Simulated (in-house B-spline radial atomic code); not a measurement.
# O: highest level by several methods

Aim: see how far minus the highest orbital energy of O stands from its tabulated ionisation energy, method by method.

The numbers are computed with in-house B-spline radial atomic code version 1 (scalar-relativistic (X2C), several functionals, spin-polarised; spherical all-electron atom at the radial basis limit), except any that are marked as measured or tabulated.

## Step 1: The atom as given

```
element       : oxygen (Z = 8)
charge        : 0
electrons     : 8
configuration : [He] 2s2 2p4
nucleus       : Fermi, rms radius 2.699 fm
```

Outer shells as boxes (Hund's rule):

[He] 2s2 2p4
```
[He] core
2s [↑↓]
2p [↑↓][↑ ][↑ ]
```

Where spins are not typed, each open shell is filled with up spins first.

## Step 2: M06-L

Input settings:

```ini
Z = 8
electrons = 8.0
configuration = [He] 2s2 2p4
hamiltonian = x2c
method = m06l
spin_polarised = True
nucleus = fermi
rms_radius = 2.6991
mass_number = 16
atomic_mass = 15.99491461926
speed_of_light = 137.035999084
```

## Step 3: exchange-only LDA

Changes to the settings of step 2:

```diff
@@ -4,3 +4,3 @@
 hamiltonian = x2c
-method = m06l
+method = lda,
 spin_polarised = True
```

## Step 4: LDA (PW92)

Changes to the settings of step 3:

```diff
@@ -4,3 +4,3 @@
 hamiltonian = x2c
-method = lda,
+method = lda,pw
 spin_polarised = True
```

## Step 5: TPSS

Changes to the settings of step 4:

```diff
@@ -4,3 +4,3 @@
 hamiltonian = x2c
-method = lda,pw
+method = tpss,tpss
 spin_polarised = True
```

## Step 6: BP86

Changes to the settings of step 5:

```diff
@@ -4,3 +4,3 @@
 hamiltonian = x2c
-method = tpss,tpss
+method = b88,p86
 spin_polarised = True
```

## Step 7: RPBE

Changes to the settings of step 6:

```diff
@@ -4,3 +4,3 @@
 hamiltonian = x2c
-method = b88,p86
+method = rpbe,pbe
 spin_polarised = True
```

## Step 8: PBEsol

Changes to the settings of step 7:

```diff
@@ -4,3 +4,3 @@
 hamiltonian = x2c
-method = rpbe,pbe
+method = pbesol
 spin_polarised = True
```

## Step 9: LDA (VWN5)

Changes to the settings of step 8:

```diff
@@ -4,3 +4,3 @@
 hamiltonian = x2c
-method = pbesol
+method = lda,vwn
 spin_polarised = True
```

## Step 10: r2SCAN

Changes to the settings of step 9:

```diff
@@ -4,3 +4,3 @@
 hamiltonian = x2c
-method = lda,vwn
+method = r2scan
 spin_polarised = True
```

**Question.** The tabulated ionisation energy is 13.6181 ± 7e-06 eV (measured; NIST Atomic Spectra Database). What does each method give, and which comes nearest?

The runs gave:

| method | rung | total energy (hartree) | −ε highest (eV) | −ε less tabulated (eV) |
| --- | --- | --- | --- | --- |
| exchange-only LDA | LDA | -74.0436 | 5.698 (2p down) | -7.920 |
| LDA (PW92) | LDA | -74.5767 | 7.406 (2p down) | -6.212 |
| LDA (VWN5) | LDA | -74.5793 | 7.403 (2p down) | -6.215 |
| BP86 | GGA | -75.1305 | 7.319 (2p down) | -6.299 |
| RPBE | GGA | -75.1340 | 7.104 (2p down) | -6.514 |
| PBEsol | GGA | -74.8020 | 7.098 (2p down) | -6.520 |
| M06-L | meta-GGA | -75.1155 | 6.668 (2p down) | -6.950 |
| TPSS | meta-GGA | -75.1371 | 7.000 (2p down) | -6.618 |
| r2SCAN | meta-GGA | -75.0864 | 6.784 (2p down) | -6.834 |

Tables give 13.6181 ± 7e-06 eV (measured; NIST Atomic Spectra Database) for the ionisation energy. LDA (PW92) misses by -6.212 eV, the least, and exchange-only LDA by -7.920 eV (58 %), the most. Mean absolute error by rung (exchange-only levels left out): LDA 6.21 eV, GGA 6.44 eV, meta-GGA 6.80 eV. Open shells are averaged (over orientations, and over spins where the run is restricted), while tables refer to the lowest levels. The semilocal levels all lie too high, since self-interaction spoils the long-range potential; for them −ε is no ionisation energy.

Members of this set that are not shown: 12 used exact exchange with fractional occupations of an open shell, which is unsound here.

**Sources of the measured values.**

From NIST Atomic Spectra Database: ionisation energy of O 13.6181 eV.

Timing: 9 timed runs behind this took 0.15 to 2.3 s of wall time each (median 0.18 s), on one thread (processor not recorded).
